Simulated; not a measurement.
# Si2Ni(100) (Fm-3m bulk, slab 7 Å thick) with one adsorbed Cu per surface cell: what a tunnelling microscope would see, part 3 of 4

Aim: relax Si2Ni(100) (Fm-3m bulk, slab 7 Å thick) with one adsorbed Cu per surface cell, then simulate its STM images at several biases, and see how charge moves on adsorption.

DFT PBE, scalar-relativistic, plane waves, PAW. Earlier steps stand in the parts before.

### Step 6. Slab and adsorbate together, for the difference

The COD entry's cell or inner coordinates are ideal or old and differ from later refinements, so a difference from it is no clean test against experiment.

input.yaml

```yaml
crystal:
  lattice:
    - [3.81484108, 0.0, 0.0]
    - [0.0, 3.81484108, 0.0]
    - [0.0, 0.0, 26.4637502076]
  atoms:
    - { symbol: Si, position: [0.5, 0.0, 0.3400878534] }
    - { symbol: Si, position: [0.0, 0.5, 0.3400878534] }
    - { symbol: Ni, position: [0.5, 0.5, 0.3910538023] }
    - { symbol: Si, position: [0.0, 0.5, 0.4420197418] }
    - { symbol: Si, position: [0.5, 0.0, 0.4420197418] }
    - { symbol: Ni, position: [0.0, 0.0, 0.4920968549] }
    - { symbol: Si, position: [0.5, 0.0, 0.5451928107] }
    - { symbol: Si, position: [0.0, 0.5, 0.5449183919] }
    - { symbol: Ni, position: [0.5, 0.5, 0.5900611626] }
    - { symbol: Cu, position: [0.5, 0.0, 0.6436188355] }
basis:
  ecutwfc: 420.0
  fft_grid_basis: typed
kpoints:
  mp_grid: { grid: [7, 7, 1] }
hamiltonian:
  xc: pbe
scf:
  occupations: { method: gaussian, width: 0.1 }
output:
  forces: true
  eigenvalues: true
  write_density: true
  volumetric_format: npy
  bader: true
efield:
  axis: 3
  dipole_correction: true
  ramp_width: 0.04
checkpoint:
  read: start.run
  write: ck
  compress: false
  write_wavefunctions: false
  write_every: 100000
```

The run is started by

```console
dft run input.yaml --threads 4 --pin off --max-ram 8847MiB --backend cpu --events-out ev --progress --plain --runs-dir out
```

The log of the run:

```text
Warning: checkpoint.read: spin treatment differs: saved collinear, current unpolarized; the saved charge density seeds this run and the saved magnetisation is not carried: this deck is unpolarised; the saved density holds an absolute magnetisation of 2.6e-5 μB; saved orbitals and DFT+U occupations are not carried; the saved PAW projector densities are carried summed over spin
Warning: RAYON_NUM_THREADS=4 ignored (pool sized by the plan → 4); use --threads N
Engine: dft, x86_64-unknown-linux-gnu
Pseudopotentials: kind: paw
Pseudopotential: Si, paw, valence charge 4, recommended cutoff 420 eV (normal), Si.paw
Pseudopotential: Ni, paw, valence charge 18, recommended cutoff 420 eV (normal), Ni.paw
Pseudopotential: Cu, paw, valence charge 19, recommended cutoff 420 eV (normal), Cu.paw
Functional definition: PBE
  parameter kappa = 0.804
  parameter beta = 0.06672455060314922
  exchange = pbe_x(kappa = kappa, mu = beta*pi^2/3)
  correlation = pbe_c(beta = beta)
Crystal: 10 atoms, lattice volume = 385.127 Å³
Basis set: ecut = 420 eV, 7521 PW (Γ), exchange–correlation on 54×54×360 points (8 copies of the dense FFT grid, shifted against one another)
Bands: 59, of which v1, the nominal top of the filled ones, is band 49 counted from 1 (48 counted from 0)
Symmetry: 4 space group operations
Space group: Pmm2 (ITA 25), of the structure as read, at distance tolerance 7.3e-5 Å
k-points: 16 of 49
Non-local potential: Si, projectors of the file, l = 0: 2, l = 1: 2, l = 2: 2
Non-local potential: Ni, projectors of the file, l = 0: 3, l = 1: 2, l = 2: 3, l = 3: 1
Non-local potential: Cu, projectors of the file, l = 0: 3, l = 1: 2, l = 2: 3, l = 3: 1
PAW form: soft (Blöchl's): semilocal exchange-correlation on the pseudo side does not see the compensation charge
PAW one-centre angular grid: Si, 110 points (default); XC on 64 Gauss nodes
PAW one-centre angular grid: Ni, 590 points (default); XC on 64 Gauss nodes
PAW one-centre angular grid: Cu, 590 points (default); XC on 64 Gauss nodes
Initial density: read from a saved state, or passed on in memory by an earlier SCF of this step, an earlier step, the calling program or the single point that the run made first
Initial wavefunctions: pseudopotential atomic-orbital guess
Functional: x = pbe(κ = 0.804, μ = 0.2195149727645171), c = pbe(β = 0.06672455060314922)
iter 1 solved again at ethr=7.75e-6 eV; its pass at ethr=3.10e-3 eV (dr2=7.52e-3 eV) is discarded
SCF iter   1: F=—  HF=-27958.608574 eV  |F-HF|=—  |Δ(HF+E_count)|=         —  Δρ=3.75e-6  dr2=8.02e-8  ethr=7.75e-6  p=0.054 e·Å  D=2.55e-2 V/Å  ΔV_dip=-0.67 eV  dr2_dipole=4.00e-9  V_vac-E_F(+/−)=4.12/4.79 eV  ⟨swp⟩=3.1  Hψ=7382  notcnv=0
efield: sawtooth ramp at fractional position 0.9800 (handed on by an earlier solve), width 0.0400; the density the first Hamiltonian is built on has a dipole p = 0.054 e·Å; the dipole correction subtracts the counter field D = 2.55e-2 V/Å, which shifts the + side's vacuum level by -0.67 eV against the − side's; the planar-averaged density in the ramp window peaks in size at 2.8e-6 e/Å³
eigensolver tolerance schedule: the retry pair's looser diagonalisation over-reported the residual by 93770.15 of it (diagonalisation noise at an unbounded share of the residual, at the tolerance the schedule requests for it); recorded, not acted on — ethr = c·dr2/N_el stays at c = 1.0e-1
preconditioner: auto → LDOS  [metal: Δε(μ)=0.092 eV  Ē_g=6.485 eV  σ=0.100 eV  W_gap=0.48  n_scr=62 (ndim 8)  ℏωp=15.3 eV  f_vac=0.576  D(μ)=3.22/eV (n_scr^D=10)  β→1.0]
SCF iter   2: F=—  HF=-27958.608277 eV  |F-HF|=—  |Δ(HF+E_count)|=   2.96e-4  Δρ=6.06e-6  dr2=1.43e-7  ethr=8.27e-11  p=0.054 e·Å  D=2.55e-2 V/Å  ΔV_dip=-0.67 eV  dr2_dipole=3.42e-11  V_vac-E_F(+/−)=4.12/4.79 eV  ⟨swp⟩=17.8  Hψ=6726  notcnv=0
SCF iter   3: F=-27958.608277 eV  HF=-27958.608277 eV  |F-HF|=1.73e-8  |Δ(HF+E_count)|=   1.33e-8  Δρ=3.60e-6  dr2=4.94e-8  ethr=8.27e-11  p=0.054 e·Å  D=2.55e-2 V/Å  ΔV_dip=-0.67 eV  dr2_dipole=1.17e-9  V_vac-E_F(+/−)=4.12/4.79 eV  ⟨swp⟩=3.5  Hψ=3944  notcnv=0
SCF 1 converged in 3 iterations: F = -27958.608277 eV  dr2 = 4.94e-8
SCF converged after 3 iterations
Free energy (F): -27958.608277 eV
Harris-Foulkes:  -27958.608277 eV  (|F-HF|=1.73e-8)
Internal energy: -27958.592182 eV  (E = F + TS)
E sigma→0 (E₀):  -27958.600230 eV
Entropy (-TS):   -0.016095 eV (-1.610 meV/atom)
Fermi energy:    1.529338 eV
Dipole field:    D = 0.025536 V/Å  (p = 0.054351 e·Å, saw-weighted, corrected)
Work function:   Φ+ = 4.1167 eV   Φ− = 4.7925 eV
Levels:          The Fermi level and band energies are counted from a zero that moves with the ramp; work functions are not
--- Per-component energies (eV) ---
  E_band       = -2524.019343
  E_kinetic    = 1403.644571
  E_local      = -128499.827964  (includes V_loc(G=0)·N_el)
  E_nonlocal   = 2445.860798
  E_hartree    = 62452.464696
  E_xc         = -679.042500
  E_vxc        = -729.418301  (∫ρ·V_xc dr)
  E_paw        = -9630.678325  (= ΣΔE_a)
  E_vpaw       = -2048.670437  (= ΣTr[D̂ρ^β])
  E_aug_tail   = 0.001842  (compensation charges beyond the density's cutoff)
  E_efield     = 0.000694  (sawtooth field / dipole correction)
  E_vefield    = -0.582412  (∫n·V_field dr)
  E_ewald      = 44548.984006
  E_smearing   = -0.016095  (= −TS)
  E_closure    = 0.000000  (closes the sum)
  Σ components = -27958.608277   (vs F -27958.608277, Δ=0.00e0)
--- Forces (eV/Å), atoms counted from 1 ---
  atom   1  Si    -0.00000000     0.00000000    -0.47916417
  atom   2  Si    -0.00000000     0.00000000    -0.44290703
  atom   3  Ni     0.00000000     0.00000000     0.87353019
  atom   4  Si     0.00000000     0.00000000     0.02509494
  atom   5  Si    -0.00000000     0.00000000    -0.01027187
  atom   6  Ni     0.00000000     0.00000000     0.00819763
  atom   7  Si     0.00000000     0.00000000     0.01130407
  atom   8  Si     0.00000000     0.00000000     0.01330816
  atom   9  Ni    -0.00000000     0.00000000    -0.00117192
  atom  10  Cu     0.00000000     0.00000000     0.00196390
  max |Σ_I F_I| component: 1.16e-4 eV/Å
--- Band table (eV; the first three rows and the last of 16) ---
  k-point 0: bands = ["-110.0788", "-102.7567", "-102.6408", "-101.9107", "-67.5583", "-67.5530", "-67.3318", "-63.1656", "-63.1550", "-63.1330", "-63.0888", "-63.0875", "-62.9576", "-62.3865", "-62.3066", "-62.2726", "-11.4991", "-10.1683", "-8.4759", "-5.0729", "-4.9194", "-4.1042", "-3.2308", "-3.2305", "-2.9630", "-2.8657", "-2.8422", "-2.4247", "-2.1610", "-2.1482", "-1.7657", "-1.5229", "-1.3717", "-1.3065", "-1.1811", "-0.8871", "-0.8255", "-0.7874", "-0.5321", "-0.2853", "-0.2254", "0.1035", "0.1302", "0.7389", "0.7484", "0.8290", "1.0273", "1.5819", "2.1043", "2.5919", "2.5919", "2.6065", "3.6910", "4.1150", "4.5392", "4.7528", "5.2942", "5.4457", "5.5420"]
  k-point 1: bands = ["-110.0788", "-102.7567", "-102.6408", "-101.9107", "-67.5583", "-67.5530", "-67.3318", "-63.1656", "-63.1550", "-63.1330", "-63.0889", "-63.0875", "-62.9575", "-62.3866", "-62.3066", "-62.2726", "-11.2986", "-9.9741", "-8.2964", "-5.5750", "-4.7808", "-4.5482", "-3.6233", "-3.1557", "-2.9934", "-2.7912", "-2.7881", "-2.4965", "-2.2196", "-2.1503", "-1.6067", "-1.5701", "-1.4326", "-1.2726", "-1.1959", "-0.9290", "-0.8779", "-0.7060", "-0.5961", "-0.2659", "-0.2175", "-0.0984", "0.1008", "0.1750", "0.8502", "0.8543", "1.1139", "1.8671", "2.2620", "2.4974", "2.6895", "2.9747", "3.5486", "4.4067", "4.8507", "5.1329", "5.2521", "5.5129", "5.9952"]
  k-point 2: bands = ["-110.0788", "-102.7567", "-102.6408", "-101.9107", "-67.5584", "-67.5530", "-67.3318", "-63.1656", "-63.1553", "-63.1330", "-63.0891", "-63.0875", "-62.9575", "-62.3868", "-62.3064", "-62.2726", "-10.7044", "-9.4033", "-7.7711", "-6.9065", "-5.7901", "-4.5727", "-4.2187", "-2.9622", "-2.8994", "-2.8755", "-2.6786", "-2.1724", "-2.1456", "-2.0424", "-1.6921", "-1.5563", "-1.3780", "-1.2512", "-1.2327", "-1.0177", "-0.9241", "-0.8277", "-0.3805", "-0.2772", "-0.2043", "-0.1913", "-0.1118", "0.0865", "0.3457", "0.8388", "1.0510", "1.7246", "2.3183", "2.7924", "2.9399", "3.0029", "3.7670", "3.8194", "4.0127", "4.7758", "5.0371", "5.7370", "5.9186"]
  k-point 15: bands = ["-110.0788", "-102.7567", "-102.6408", "-101.9107", "-67.5585", "-67.5530", "-67.3319", "-63.1660", "-63.1554", "-63.1329", "-63.0893", "-63.0880", "-62.9574", "-62.3870", "-62.3062", "-62.2731", "-8.1488", "-7.4706", "-6.9997", "-6.3861", "-5.7632", "-5.5634", "-5.2663", "-5.0219", "-4.4314", "-3.9111", "-3.0956", "-2.5445", "-2.2384", "-2.0693", "-1.7967", "-1.6910", "-1.5299", "-1.3640", "-1.3153", "-1.2784", "-1.1910", "-1.0803", "-0.9430", "-0.8041", "-0.7192", "-0.4710", "-0.3634", "-0.1212", "0.0727", "0.0953", "0.1241", "0.2060", "0.3070", "0.7237", "2.2966", "3.1955", "3.4476", "4.0797", "4.5210", "4.8261", "5.5152", "6.1439", "6.6180"]
--- Bader charges: 10 sites ---
  site symbol  charge [e]  shift [e]
     0     Si      0.2003     0.0026
     1     Si      0.2039     0.0026
     2     Ni     -0.8402     0.0102
     3     Si      0.4556     0.0051
     4     Si      0.4531     0.0051
     5     Ni     -0.9242     0.0101
     6     Si      0.5941     0.0058
     7     Si      0.5401     0.0054
     8     Ni     -0.6765     0.0060
     9     Cu     -0.0061     0.0004
  estimated error of the sums over rays = 5.0e-4 e
```

It took 45 s on 4 threads of Intel Xeon Platinum 8375C at 2.90GHz (Ice Lake), shared host; peak memory 0.99 GiB.

From the log: work function 4.12 eV (top face), 4.79 eV (bottom face); dipole along +c 0.054 e·Å per cell.

### Step 7. The slab alone, at its places under the adsorbate

Edit input.yaml of step 6 so:

```diff
@@ -15,3 +15,2 @@
     - { symbol: Ni, position: [0.5, 0.5, 0.5900611626] }
-    - { symbol: Cu, position: [0.5, 0.0, 0.6436188355] }
 basis:
@@ -30,3 +29,2 @@
   volumetric_format: npy
-  bader: true
 efield:
@@ -35,7 +33 @@
   ramp_width: 0.04
-checkpoint:
-  read: start.run
-  write: ck
-  compress: false
-  write_wavefunctions: false
-  write_every: 100000
```

The run is started by

```console
dft run input.yaml --threads 4 --pin off --max-ram 8847MiB --backend cpu --events-out ev --progress --plain --runs-dir out
```

The log of the run:

```text
Warning: RAYON_NUM_THREADS=4 ignored (pool sized by the plan → 4); use --threads N
Engine: dft, x86_64-unknown-linux-gnu
Pseudopotentials: kind: paw
Pseudopotential: Si, paw, valence charge 4, recommended cutoff 420 eV (normal), Si.paw
Pseudopotential: Ni, paw, valence charge 18, recommended cutoff 420 eV (normal), Ni.paw
Functional definition: PBE
  parameter kappa = 0.804
  parameter beta = 0.06672455060314922
  exchange = pbe_x(kappa = kappa, mu = beta*pi^2/3)
  correlation = pbe_c(beta = beta)
Crystal: 9 atoms, lattice volume = 385.127 Å³
Basis set: ecut = 420 eV, 7521 PW (Γ), exchange–correlation on 54×54×360 points (8 copies of the dense FFT grid, shifted against one another)
Bands: 48, of which v1, the nominal top of the filled ones, is band 39 counted from 1 (38 counted from 0)
Symmetry: 4 space group operations
Space group: Pmm2 (ITA 25), of the structure as read, at distance tolerance 7.3e-5 Å
k-points: 16 of 49
Non-local potential: Si, projectors of the file, l = 0: 2, l = 1: 2, l = 2: 2
Non-local potential: Ni, projectors of the file, l = 0: 3, l = 1: 2, l = 2: 3, l = 3: 1
PAW form: soft (Blöchl's): semilocal exchange-correlation on the pseudo side does not see the compensation charge
PAW one-centre angular grid: Si, 110 points (default); XC on 64 Gauss nodes
PAW one-centre angular grid: Ni, 590 points (default); XC on 64 Gauss nodes
Initial density: superposition of atomic densities (neutral atoms: chi_scale 0, normalization atom), corrected by the library's trained network
Initial wavefunctions: pseudopotential atomic-orbital guess
Functional: x = pbe(κ = 0.804, μ = 0.2195149727645171), c = pbe(β = 0.06672455060314922)
SCF iter   1: F=—  HF=-21334.285394 eV  |F-HF|=—  |Δ(HF+E_count)|=         —  Δρ=5.22e-3  dr2=8.57e-1  ethr=1.77e-3  p=0.054 e·Å  D=2.55e-2 V/Å  ΔV_dip=-0.68 eV  dr2_dipole=3.05e-1  V_vac-E_F(+/−)=3.98/4.65 eV  ⟨swp⟩=12.1  Hψ=4142  notcnv=0  defer=2
efield: sawtooth ramp at fractional position 0.9451 (placed from the atoms, in the widest stretch of the axis that holds none; the zero of the levels goes with the place), width 0.0400; the density the first Hamiltonian is built on has a dipole p = 0.054 e·Å; the dipole correction subtracts the counter field D = 2.55e-2 V/Å, which shifts the + side's vacuum level by -0.68 eV against the − side's; the planar-averaged density in the ramp window peaks in size at 4.4e-6 e/Å³
preconditioner: auto → LDOS  [metal: Δε(μ)=0.018 eV  Ē_g=6.666 eV  σ=0.100 eV  W_gap=0.10  n_scr=60 (ndim 8)  ℏωp=13.9 eV  f_vac=0.620  D(μ)=4.81/eV (n_scr^D=12)  β→1.0]
SCF iter   2: F=—  HF=-21334.268480 eV  |F-HF|=—  |Δ(HF+E_count)|=   1.69e-2  Δρ=4.77e-3  dr2=1.57e-1  ethr=1.10e-3  p=0.024 e·Å  D=1.14e-2 V/Å  ΔV_dip=-0.30 eV  dr2_dipole=4.94e-2  V_vac-E_F(+/−)=4.45/4.75 eV  ⟨swp⟩=2.2  Hψ=1062  notcnv=0  defer=53
SCF iter   3: F=—  HF=-21334.258537 eV  |F-HF|=—  |Δ(HF+E_count)|=   9.94e-3  Δρ=2.74e-3  dr2=1.88e-2  ethr=2.02e-4  p=0.046 e·Å  D=2.16e-2 V/Å  ΔV_dip=-0.57 eV  dr2_dipole=3.12e-4  V_vac-E_F(+/−)=4.21/4.78 eV  ⟨swp⟩=2.1  Hψ=1076  notcnv=0  defer=53
SCF iter   4: F=—  HF=-21334.257343 eV  |F-HF|=—  |Δ(HF+E_count)|=   1.19e-3  Δρ=4.58e-4  dr2=1.14e-3  ethr=2.41e-5  p=0.044 e·Å  D=2.06e-2 V/Å  ΔV_dip=-0.55 eV  dr2_dipole=1.11e-4  V_vac-E_F(+/−)=4.24/4.78 eV  ⟨swp⟩=2.1  Hψ=1115  notcnv=0  defer=53
SCF iter   5: F=—  HF=-21334.257720 eV  |F-HF|=—  |Δ(HF+E_count)|=   3.76e-4  Δρ=1.11e-4  dr2=5.03e-5  ethr=1.46e-6  p=0.045 e·Å  D=2.10e-2 V/Å  ΔV_dip=-0.56 eV  dr2_dipole=1.82e-8  V_vac-E_F(+/−)=4.24/4.79 eV  ⟨swp⟩=2.1  Hψ=1035  notcnv=0  defer=53
SCF iter   6: F=—  HF=-21334.257587 eV  |F-HF|=—  |Δ(HF+E_count)|=   1.32e-4  Δρ=7.69e-5  dr2=1.79e-5  ethr=6.45e-8  p=0.045 e·Å  D=2.11e-2 V/Å  ΔV_dip=-0.56 eV  dr2_dipole=2.10e-7  V_vac-E_F(+/−)=4.23/4.79 eV  ⟨swp⟩=2.4  Hψ=1218  notcnv=0  defer=52
SCF iter   7: F=—  HF=-21334.257595 eV  |F-HF|=—  |Δ(HF+E_count)|=   7.51e-6  Δρ=5.53e-5  dr2=8.49e-6  ethr=2.30e-8  p=0.045 e·Å  D=2.11e-2 V/Å  ΔV_dip=-0.56 eV  dr2_dipole=2.26e-7  V_vac-E_F(+/−)=4.23/4.79 eV  ⟨swp⟩=2.4  Hψ=1258  notcnv=0  defer=52
SCF iter   8: F=—  HF=-21334.257595 eV  |F-HF|=—  |Δ(HF+E_count)|=   3.17e-7  Δρ=1.05e-5  dr2=5.36e-7  ethr=1.09e-8  p=0.045 e·Å  D=2.12e-2 V/Å  ΔV_dip=-0.56 eV  dr2_dipole=4.85e-8  V_vac-E_F(+/−)=4.23/4.79 eV  ⟨swp⟩=2.1  Hψ=1049  notcnv=0  defer=52
SCF iter   9: F=-21334.257596 eV  HF=-21334.257595 eV  |F-HF|=3.66e-7  |Δ(HF+E_count)|=   7.69e-7  Δρ=2.35e-6  dr2=3.14e-8  ethr=1.28e-10  p=0.045 e·Å  D=2.12e-2 V/Å  ΔV_dip=-0.56 eV  dr2_dipole=4.65e-9  V_vac-E_F(+/−)=4.23/4.79 eV  ⟨swp⟩=18.1  Hψ=4385  notcnv=0
SCF 1 converged in 9 iterations: F = -21334.257596 eV  dr2 = 3.14e-8
SCF converged after 9 iterations
Free energy (F): -21334.257596 eV
Harris-Foulkes:  -21334.257595 eV  (|F-HF|=3.66e-7)
Internal energy: -21334.230467 eV  (E = F + TS)
E sigma→0 (E₀):  -21334.244031 eV
Entropy (-TS):   -0.027129 eV (-3.014 meV/atom)
Fermi energy:    0.806378 eV
Dipole field:    D = 0.021220 V/Å  (p = 0.045165 e·Å, saw-weighted, corrected)
Work function:   Φ+ = 4.2299 eV   Φ− = 4.7915 eV
Levels:          The Fermi level and band energies are counted from a zero that moves with the ramp; work functions are not
--- Per-component energies (eV) ---
  E_band       = -1937.938321
  E_kinetic    = 1103.369641
  E_local      = -96915.579336  (includes V_loc(G=0)·N_el)
  E_nonlocal   = 2051.645440
  E_hartree    = 47013.487528
  E_xc         = -591.035610
  E_vxc        = -615.971153  (∫ρ·V_xc dr)
  E_paw        = -7963.021697  (= ΣΔE_a)
  E_vpaw       = -1587.912909  (= ΣTr[D̂ρ^β])
  E_aug_tail   = 0.001564  (compensation charges beyond the density's cutoff)
  E_efield     = 0.000479  (sawtooth field / dipole correction)
  E_vefield    = -0.481606  (∫n·V_field dr)
  E_ewald      = 33966.901524
  E_smearing   = -0.027129  (= −TS)
  E_closure    = -0.000000  (closes the sum)
  Σ components = -21334.257596   (vs F -21334.257596, Δ=0.00e0)
--- Forces (eV/Å), atoms counted from 1 ---
  atom   1  Si    -0.00000000     0.00000000    -0.40458058
  atom   2  Si    -0.00000000     0.00000000    -0.40222648
  atom   3  Ni     0.00000000     0.00000000     0.86394733
  atom   4  Si    -0.00000000     0.00000000    -0.01208981
  atom   5  Si    -0.00000000     0.00000000    -0.01197045
  atom   6  Ni    -0.00000000     0.00000000    -0.49792265
  atom   7  Si     0.00000000     0.00000000     0.37646371
  atom   8  Si     0.00000000     0.00000000     0.41886431
  atom   9  Ni    -0.00000000     0.00000000    -0.33050840
  max |Σ_I F_I| component: 2.30e-5 eV/Å
--- Band table (eV; the first three rows and the last of 16) ---
  k-point 0: bands = ["-103.3972", "-103.3432", "-102.1902", "-63.8165", "-63.8140", "-63.7932", "-63.7928", "-63.7440", "-63.6565", "-62.6462", "-62.6440", "-62.5549", "-12.1543", "-10.7267", "-9.0717", "-5.7145", "-5.3201", "-4.7319", "-3.8979", "-3.8968", "-3.4007", "-3.3965", "-3.0916", "-2.8160", "-2.8155", "-2.7417", "-2.2008", "-2.0781", "-1.9851", "-1.4534", "-1.3825", "-1.3782", "-0.8829", "-0.6067", "0.1515", "0.1534", "0.3251", "0.8950", "1.1999", "1.5745", "2.0231", "2.0234", "2.9684", "3.1069", "3.9005", "3.9448", "4.4409", "5.0477"]
  k-point 1: bands = ["-103.3972", "-103.3432", "-102.1902", "-63.8166", "-63.8140", "-63.7932", "-63.7929", "-63.7440", "-63.6565", "-62.6463", "-62.6440", "-62.5549", "-11.9538", "-10.5330", "-8.8949", "-6.2391", "-5.1644", "-5.1384", "-4.2312", "-3.8225", "-3.5753", "-3.3509", "-3.3081", "-2.8826", "-2.8170", "-2.4935", "-2.2438", "-1.9338", "-1.9040", "-1.7797", "-1.3340", "-1.2512", "-0.9254", "-0.7551", "-0.4190", "0.2352", "0.3681", "1.1502", "1.2744", "1.8847", "2.0543", "2.1102", "2.7772", "3.7193", "3.7959", "4.5325", "4.6951", "4.8988"]
  k-point 2: bands = ["-103.3972", "-103.3432", "-102.1902", "-63.8168", "-63.8140", "-63.7932", "-63.7932", "-63.7440", "-63.6564", "-62.6465", "-62.6440", "-62.5549", "-11.3599", "-9.9639", "-8.3778", "-7.5667", "-6.3458", "-5.2125", "-4.6248", "-3.6300", "-3.5309", "-3.4748", "-3.2646", "-2.7993", "-2.6385", "-2.3493", "-2.2421", "-1.9936", "-1.7666", "-1.7422", "-1.3821", "-1.2691", "-1.0366", "-0.8433", "-0.5716", "-0.2602", "0.4228", "0.7245", "1.4889", "1.9053", "2.3383", "2.4643", "2.8759", "3.1153", "3.4319", "4.0705", "4.4216", "4.9440"]
  k-point 15: bands = ["-103.3972", "-103.3432", "-102.1902", "-63.8169", "-63.8144", "-63.7937", "-63.7933", "-63.7439", "-63.6563", "-62.6466", "-62.6444", "-62.5547", "-8.8040", "-8.1255", "-7.5459", "-6.9329", "-6.3894", "-6.2212", "-5.9135", "-5.6703", "-4.9774", "-4.4527", "-3.6934", "-3.1530", "-2.7376", "-2.7286", "-2.4124", "-2.2064", "-2.0105", "-1.9052", "-1.7838", "-1.6317", "-1.5836", "-1.2515", "-1.1605", "-0.8254", "-0.6237", "-0.6094", "-0.4775", "-0.1547", "-0.1000", "2.4570", "2.8954", "3.2188", "4.0412", "4.7016", "5.3562", "6.0110"]
```

Run time: 10 s. Hardware: 4 threads of Intel Xeon Platinum 8375C at 2.90GHz (Ice Lake), shared host; peak memory 0.87 GiB.

From the log: work function 4.23 eV (top face), 4.79 eV (bottom face); dipole along +c 0.045 e·Å per cell.

(Continued in part 4 of 4.)
